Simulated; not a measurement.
# Ta7Co6: a trial structure relaxed, part 2 of 2

Where does Ta7Co6 go from the start given, structure listed in a database for this formula (R-3m, No. 166)?

DFT PBE, scalar-relativistic, plane waves, PAW.

**4. Relaxing cell and atoms**

input.yaml

```yaml
crystal:
  lattice:
    - [2.4815682757, 1.432734112, 8.7508899167]
    - [-2.4815682757, 1.432734112, 8.7508899167]
    - [0.0, -2.865468224, 8.7508899167]
  atoms:
    - { symbol: Ta, position: [0.0, 0.0, 0.0] }
    - { symbol: Ta, position: [0.833653117, 0.833653117, 0.833653117] }
    - { symbol: Ta, position: [0.166346883, 0.166346883, 0.166346883] }
    - { symbol: Ta, position: [0.6538372259, 0.6538372259, 0.6538372259] }
    - { symbol: Ta, position: [0.3461627741, 0.3461627741, 0.3461627741] }
    - { symbol: Ta, position: [0.5498189936, 0.5498189936, 0.5498189936] }
    - { symbol: Ta, position: [0.4501810064, 0.4501810064, 0.4501810064] }
    - { symbol: Co, position: [0.4192334327, 0.907646898, 0.907646898] }
    - { symbol: Co, position: [0.907646898, 0.907646898, 0.4192334327] }
    - { symbol: Co, position: [0.907646898, 0.4192334327, 0.907646898] }
    - { symbol: Co, position: [0.5807665673, 0.092353102, 0.092353102] }
    - { symbol: Co, position: [0.092353102, 0.092353102, 0.5807665673] }
    - { symbol: Co, position: [0.092353102, 0.5807665673, 0.092353102] }
basis:
  ecutwfc: 420
kpoints:
  mp_grid: { grid: [12, 12, 12] }
hamiltonian:
  xc: pbe
scf:
  occupations: { method: gaussian, width: 0.1 }
output:
  forces: true
  stress: true
  eigenvalues: true
relax:
  adjacent_minimum: "off"
  f_tol: 0.01
  max_steps: 80
  cell: { stress_tol: 0.05 }
```

Started as:

```console
$ dft run input.yaml --threads 4 --pin off --max-ram 10240MiB --backend cpu --events-out ev --progress --plain --runs-dir out
```

Output:

```text
Warning: RAYON_NUM_THREADS=4 ignored (pool sized by the plan → 4); use --threads N
basis.fft_grid_basis auto: the FFT boxes are laid along the combinations [[1, 0, -1], [0, 1, -1], [0, 0, 1]] of the cell's own vectors, 4.963, 4.963 and 9.208 Å long. The dense box has 36×36×64 points. Along the cell's own vectors, as sized, it would have 64×64×64, 3.16 times as many. Of the 12 symmetry operations that the crystal satisfies within crystal.symmetry.tolerance (time reversal apart; of a slab, those that keep its plane) the dense box along the cell's own vectors carries 12, and the one as laid loses 8 of those. basis.fft_grid_basis: typed keeps the cell's own vectors: state it where this run's energies or levels are differenced outside the engine with another run's, or held beside a run that keeps those vectors.
Engine: dft, aarch64-unknown-linux-gnu
Pseudopotentials: kind: paw
Pseudopotential: Ta, paw, valence charge 13, recommended cutoff 420 eV (normal), Ta.paw
Pseudopotential: Co, paw, valence charge 17, recommended cutoff 420 eV (normal), Co.paw
Functional definition: PBE
  parameter kappa = 0.804
  parameter beta = 0.06672455060314922
  exchange = pbe_x(kappa = kappa, mu = beta*pi^2/3)
  correlation = pbe_c(beta = beta)
Crystal: 13 atoms, lattice volume = 186.679 Å³
Basis set: ecut = 420 eV, 3653 PW (Γ), FFT grids on a1−a3, a2−a3, a3, exchange–correlation on 72×72×128 points (8 copies of the dense FFT grid, shifted against one another)
Bands: 116, of which v1, the nominal top of the filled ones, is band 97 counted from 1 (96 counted from 0)
Symmetry: 12 space group operations
Space group: R-3m (ITA 166), of the structure as read, at distance tolerance 5.7e-5 Å
k-points: 189 of 1728
Non-local potential: Ta, projectors of the file, l = 0: 3, l = 1: 2, l = 2: 2, l = 3: 1
Non-local potential: Co, projectors of the file, l = 0: 3, l = 1: 2, l = 2: 3, l = 3: 1
PAW form: soft (Blöchl's): semilocal exchange-correlation on the pseudo side does not see the compensation charge
PAW one-centre angular grid: Ta, 590 points (default); XC on 64 Gauss nodes
PAW one-centre angular grid: Co, 590 points (default); XC on 64 Gauss nodes
Initial density: superposition of atomic densities (neutral atoms: chi_scale 0, normalization atom), corrected by the library's trained network
Initial wavefunctions: pseudopotential atomic-orbital guess
Functional: x = pbe(κ = 0.804, μ = 0.2195149727645171), c = pbe(β = 0.06672455060314922)
SCF iter   1: F=—  HF=-100286.150828 eV  |F-HF|=—  |Δ(HF+E_count)|=         —  Δρ=7.28e-3  dr2=1.04e-1  ethr=1.77e-3  ⟨swp⟩=5.0  Hψ=73255  notcnv=0  defer=2
preconditioner: auto → Kerker (q_TF=auto, 2.743 Å⁻¹)  [metal: Δε(μ)=0.002 eV  Ē_g=4.211 eV  σ=0.100 eV  W_gap=0.01  n_scr=60 (ndim 8)  ℏωp=25.6 eV  f_vac=0.000  D(μ)=15.01/eV (n_scr^D=154)]
SCF iter   2: F=—  HF=-100286.146669 eV  |F-HF|=—  |Δ(HF+E_count)|=   4.16e-3  Δρ=3.59e-3  dr2=3.23e-2  ethr=5.37e-5  ⟨swp⟩=1.7  Hψ=25741  notcnv=0  defer=2
SCF iter   3: F=—  HF=-100286.144824 eV  |F-HF|=—  |Δ(HF+E_count)|=   1.85e-3  Δρ=4.50e-4  dr2=5.69e-4  ethr=1.67e-5  ⟨swp⟩=1.5  Hψ=20812  notcnv=0  defer=2
SCF iter   4: F=—  HF=-100286.144832 eV  |F-HF|=—  |Δ(HF+E_count)|=   7.91e-6  Δρ=1.79e-4  dr2=4.02e-5  ethr=2.95e-7  ⟨swp⟩=2.2  Hψ=27145  notcnv=0  defer=2
SCF iter   5: F=—  HF=-100286.144568 eV  |F-HF|=—  |Δ(HF+E_count)|=   2.64e-4  Δρ=4.44e-5  dr2=1.95e-6  ethr=2.08e-8  ⟨swp⟩=2.4  Hψ=33255  notcnv=0  defer=2
SCF iter   6: F=—  HF=-100286.144568 eV  |F-HF|=—  |Δ(HF+E_count)|=   5.52e-7  Δρ=2.13e-5  dr2=6.02e-7  ethr=1.01e-9  ⟨swp⟩=2.0  Hψ=38358  notcnv=0  defer=2
SCF iter   7: F=-100286.144568 eV  HF=-100286.144568 eV  |F-HF|=3.04e-8  |Δ(HF+E_count)|=   1.14e-8  Δρ=6.91e-6  dr2=3.73e-8  ethr=5.18e-11  ⟨swp⟩=7.2  Hψ=92862  notcnv=0
SCF 1 converged in 7 iterations: F = -100286.144568 eV  dr2 = 3.73e-8
relax step   1: F+E_penalty+E_count = -100286.14456830 eV  Δ(F+E_penalty+E_count) = +0.000e0 eV  max|allowed force component| = 9.263e-2 eV/Å  Δτ_max = 0.0000 Å  P = -0.108 GPa  Ω = 186.679 Å³  (7 SCF iters, dr2 threshold 1.00e-7 eV, accepted)
[... 13 lines left out ...]
relax step   2: F+E_penalty+E_count = -100286.14605276 eV  Δ(F+E_penalty+E_count) = -1.484e-3 eV  max|allowed force component| = 4.333e-2 eV/Å  Δτ_max = 0.0072 Å  P = +0.038 GPa  Ω = 186.583 Å³  energy of the carried Pulay correction = +6.066e-5 eV  (6 SCF iters, dr2 threshold 5.36e-7 eV, accepted)
[... 11 lines left out ...]
relax step   3: F+E_penalty+E_count = -100286.14622018 eV  Δ(F+E_penalty+E_count) = -1.674e-4 eV  max|allowed force component| = 2.107e-2 eV/Å  Δτ_max = 0.0037 Å  P = +0.010 GPa  Ω = 186.612 Å³  energy of the carried Pulay correction = +4.221e-5 eV  (6 SCF iters, dr2 threshold 1.17e-7 eV, accepted)
[... 11 lines left out ...]
relax step   4: F+E_penalty+E_count = -100286.14626650 eV  Δ(F+E_penalty+E_count) = -4.632e-5 eV  max|allowed force component| = 3.456e-3 eV/Å  Δτ_max = 0.0011 Å  P = -0.011 GPa  Ω = 186.628 Å³  energy of the carried Pulay correction = +3.208e-5 eV  (6 SCF iters, dr2 threshold 2.77e-8 eV, accepted)
[... 17 lines left out ...]
relax step   5: F+E_penalty+E_count = -100286.14623862 eV  Δ(F+E_penalty+E_count) = +2.788e-5 eV  max|allowed force component| = 3.457e-3 eV/Å  Δτ_max = 0.0000 Å  P = -0.012 GPa  Ω = 186.628 Å³  stress off target by 1.39e-2 GPa  SCF on the basis re-selected at this cell (its energy is not comparable with the rows above)  (9 SCF iters)
basis re-selected at this cell: Δ(F+E_penalty+E_count) = +2.788e-5 eV, ΔP = -0.000 GPa vs the last step (what re-selecting the basis moved, of the pressure what is left beyond the Pulay correction that the steps carried, after the strain that the cell walked since its last selection, with what the two solves' SCF thresholds leave and, on support functions, any second-order correction that the steps lacked; it is no measure of the basis error at this ecutwfc). This SCF's stress stands 1.39e-2 GPa from its target on what of the cell is left free (relax.cell.stress_tol is 5.00e-2 GPa) and its largest allowed force component is 3.46e-3 eV/Å (relax.f_tol is 1.00e-2 eV/Å): within both
SCF converged after 9 iterations
Free energy (F): -100286.146239 eV
Harris-Foulkes:  -100286.146239 eV  (|F-HF|=1.46e-11)
Internal energy: -100286.071942 eV  (E = F + TS)
E sigma→0 (E₀):  -100286.109091 eV
Entropy (-TS):   -0.074296 eV (-5.715 meV/atom)
Fermi energy:    19.350378 eV
--- Per-component energies (eV) ---
  E_band       = -2084.000661
  E_kinetic    = 5298.173122
  E_local      = -23919.957032  (includes V_loc(G=0)·N_el)
  E_nonlocal   = 2805.893934
  E_hartree    = 10054.949665
  E_xc         = -2490.504388
  E_vxc        = -2669.176735  (∫ρ·V_xc dr)
  E_paw        = -67857.436826  (= ΣΔE_a)
  E_vpaw       = -3708.834625  (= ΣTr[D̂ρ^β])
  E_aug_tail   = 0.001347  (compensation charges beyond the density's cutoff)
  E_ewald      = -24177.191763
  E_smearing   = -0.074296  (= −TS)
  E_closure    = -0.000000  (closes the sum)
  Σ components = -100286.146239   (vs F -100286.146239, Δ=0.00e0)
--- Forces (eV/Å), atoms counted from 1 ---
  atom   1  Ta     0.00000000     0.00000000     0.00000000
  atom   2  Ta     0.00000000     0.00000000    -0.00085684
  atom   3  Ta    -0.00000000    -0.00000000     0.00085684
  atom   4  Ta     0.00000000     0.00000000     0.00021434
  atom   5  Ta     0.00000000    -0.00000000    -0.00021434
  atom   6  Ta    -0.00000000     0.00000000    -0.00049452
  atom   7  Ta     0.00000000     0.00000000     0.00049452
  atom   8  Co    -0.00299376    -0.00172845    -0.00042952
  atom   9  Co     0.00000000     0.00345689    -0.00042952
  atom  10  Co     0.00299376    -0.00172845    -0.00042952
  atom  11  Co     0.00299376     0.00172845     0.00042952
  atom  12  Co    -0.00000000    -0.00345689     0.00042952
  atom  13  Co    -0.00299376     0.00172845     0.00042952
  max |Σ_I F_I| component: 8.67e-18 eV/Å
--- Stress (GPa, compression-positive) ---
       -0.010710      -0.000000       0.000000
       -0.000000      -0.010710      -0.000000
        0.000000      -0.000000      -0.013947
  P = ⅓ Tr σ = -0.0118 GPa (-0.118 kbar)
--- Band table (eV; the first three rows and the last of 189) ---
  k-point 0: bands = ["-75.5127", "-75.5126", "-75.4828", "-75.4828", "-75.4828", "-75.4828", "-48.2926", "-48.2771", "-48.2319", "-48.2009", "-48.0900", "-48.0238", "-47.9138", "-38.9483", "-38.9472", "-38.8353", "-38.8353", "-38.8353", "-38.8353", "-38.7535", "-38.7512", "-38.7420", "-38.7420", "-38.7419", "-38.7419", "-38.7058", "-38.7058", "-38.6778", "-38.6778", "-38.6778", "-38.6778", "-15.2292", "-15.0095", "-15.0095", "-14.9930", "-14.9930", "-14.9641", "-14.9234", "-14.9234", "-14.8285", "-14.7567", "-14.7567", "-14.6908", "-14.5925", "-14.5457", "-14.5457", "-14.5370", "-14.3792", "-14.3792", "-14.2160", "-14.2160", "-14.1093", "10.7725", "13.0296", "13.2943", "14.7559", "15.2583", "15.2583", "15.4091", "15.4091", "15.5867", "15.7981", "15.9175", "16.1279", "16.1279", "16.3062", "16.5697", "16.5697", "16.8380", "16.8380", "17.0098", "17.0916", "17.0916", "17.4959", "17.6281", "17.6281", "17.8218", "17.8218", "17.9144", "17.9144", "18.2531", "18.2531", "18.4357", "18.4357", "18.4939", "18.5019", "18.5019", "18.6272", "18.6272", "18.6349", "18.6456", "18.6721", "18.8940", "18.8940", "18.9355", "18.9355", "19.1235", "19.1389", "19.8595", "19.8596", "20.2650", "20.2650", "20.5078", "20.5078", "20.5153", "20.5153", "20.7347", "20.8046", "20.9316", "20.9316", "21.3019", "21.3019", "22.4121", "22.4121", "23.1161", "23.1161"]
[... 3 lines left out ...]
--- Relaxed structure (4 steps of the walk, 4 accepted, 1 SCFs on fresh bases) ---
  F+E_penalty+E_count = -100286.14623862 eV   max|allowed force component| = 3.457e-3 eV/Å   (the final SCF, on the basis selected at the relaxed cell)
  cell:  # Å, volume = 186.6281 Å³
    - [2.480786511983757, 1.4322827604958157, 8.754021462611147]
    - [-2.480786511983757, 1.4322827604958157, 8.754021462611147]
    - [-1.4428955456263717e-34, -2.8645655209916314, 8.754021462611147]
  atoms:
    - { symbol: Ta, position: [2.7770269718422417e-21, 1.936830794987192e-21, 6.7227162833288606e-21] }
    - { symbol: Ta, position: [0.8337033013758818, 0.8337033013758818, 0.8337033013758818] }
    - { symbol: Ta, position: [0.16629669862411797, 0.16629669862411797, 0.16629669862411797] }
    - { symbol: Ta, position: [0.6541997263982677, 0.6541997263982677, 0.6541997263982677] }
    - { symbol: Ta, position: [0.3458002736017322, 0.3458002736017322, 0.3458002736017322] }
    - { symbol: Ta, position: [0.5500633046372377, 0.5500633046372377, 0.5500633046372377] }
    - { symbol: Ta, position: [0.44993669536276215, 0.44993669536276215, 0.44993669536276215] }
    - { symbol: Co, position: [0.41921224026242426, 0.9080196079486218, 0.9080196079486218] }
    - { symbol: Co, position: [0.9080196079486218, 0.9080196079486218, 0.4192122402624242] }
    - { symbol: Co, position: [0.9080196079486218, 0.41921224026242426, 0.9080196079486218] }
    - { symbol: Co, position: [0.5807877597375757, 0.09198039205137803, 0.09198039205137803] }
    - { symbol: Co, position: [0.09198039205137803, 0.09198039205137803, 0.5807877597375757] }
    - { symbol: Co, position: [0.09198039205137803, 0.5807877597375757, 0.09198039205137803] }
```

It took 5.8 min on 4 threads of Arm Neoverse V1, shared host; peak memory 2.8 GiB.

Step by step:

| step | E - E(step 1) (eV/cell) | largest force component (eV/Å) | pressure (GPa) | volume (Å³) |
| --- | --- | --- | --- | --- |
| 1 | 0.0000 | 0.0926 | -0.11 | 186.68 |
| 2 | -0.0015 | 0.0433 | 0.04 | 186.58 |
| 3 | -0.0017 | 0.0211 | 0.01 | 186.61 |
| 4 | -0.0017 | 0.0035 | -0.01 | 186.63 |
| 5 | -0.0017 | 0.0035 | -0.01 | 186.63 |

Step 1 is the start. Step 5 repeats the geometry before it on a plane-wave basis chosen anew for that cell, so its energy need not be comparable with the rows above.

Lengths and angles in the start's conventional setting:

|  | before | after | change |
| --- | --- | --- | --- |
| a (Å) | 4.963 | 4.962 | 0.0 % |
| b (Å) | 4.963 | 4.962 | 0.0 % |
| c (Å) | 26.253 | 26.262 | 0.0 % |
| volume (Å³/atom) | 14.36 | 14.36 | 0.0 % |
| shortest distance (Å) | 2.424 | 2.425 | 0.0 % |
| space group (0.01 Å) | R-3m | R-3m | same |

The run keeps the 12 symmetry operations of the start, so it could not have lowered the symmetry.

**5. Results**

What follows sums up all 2 parts. Changes of volume or cell count from the first structure of part 1.

Formation energies count from the elements, computed with the same settings in runs not shown here.

```
                          quantity                                                                        value
               cell (conventional)  a = 4.962 Å, b = 4.962 Å, c = 26.262 Å, α = 90.00°, β = 90.00°, γ = 120.00°
                       space group                                                               R-3m (No. 166)
                            volume                                                                14.36 Å³/atom
                   gap on the mesh                                                                 none (metal)
formation energy from the elements                                                               -0.265 eV/atom
```

The space group stayed R-3m, and from the first guess the volume went from 14.25 to 14.36 Å³/atom. With -0.26 eV/atom it lies under the elements, which doesn't yet make it stable against other compounds of them. Spin-orbit coupling is left out for Ta. A spin-polarised run here lost its starting moments, which speaks against magnetism, though one start doesn't rule it out.
